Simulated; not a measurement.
**PmI: equation of state with PBE**

The system is PmI.

```
Pm I
1.0
     3.96627    0.00000    0.00000
    -1.98314    3.43489    0.00000
     0.00000    0.00000    4.60427
Pm I
1 1
Direct
  0.00000 0.00000 0.00000
  0.33333 0.66667 0.50000
```

The cell comes from a database or a generator and needn't be the stable form of this composition.

```yaml
Program: an electronic-structure code
Task: equation of state
Functional: PBE
Potentials_or_basis: built-in PAW
Cutoff: 590 eV
Density_cutoff: 2950 eV
k_mesh: 8 × 8 × 6
Occupations: fermi-dirac, width 0.05 eV
Spin: collinear spin, ferromagnetic start
Starting_moments: "[4.0, 0.0] μB"
```

The equilibrium volume is 34.46 Å³/atom (rough: see the caveat) and the bulk modulus at fixed shape and positions is 26 GPa (rough).

Energy against volume, from the lowest point:
```tsv
volume (Å³/atom)	energy (meV/atom)
29.482	77.22
30.109	55.41
30.736	37.74
31.364	23.75
31.991	13.03
32.618	5.22
33.245	0.00
```

All runs of the series together: 6.2 min on 2 threads of Arm Neoverse V2 (shared host).

Caveat: the minimum lies near or beyond the end of the volumes run; the cell was scaled at fixed shape and fractional positions, which overstates the stiffness of a crystal with free parameters, most of all of layers and chains; without U or exact exchange the f levels are misplaced, which can shift volumes. The state reached can hang on the start; a lower one may exist.
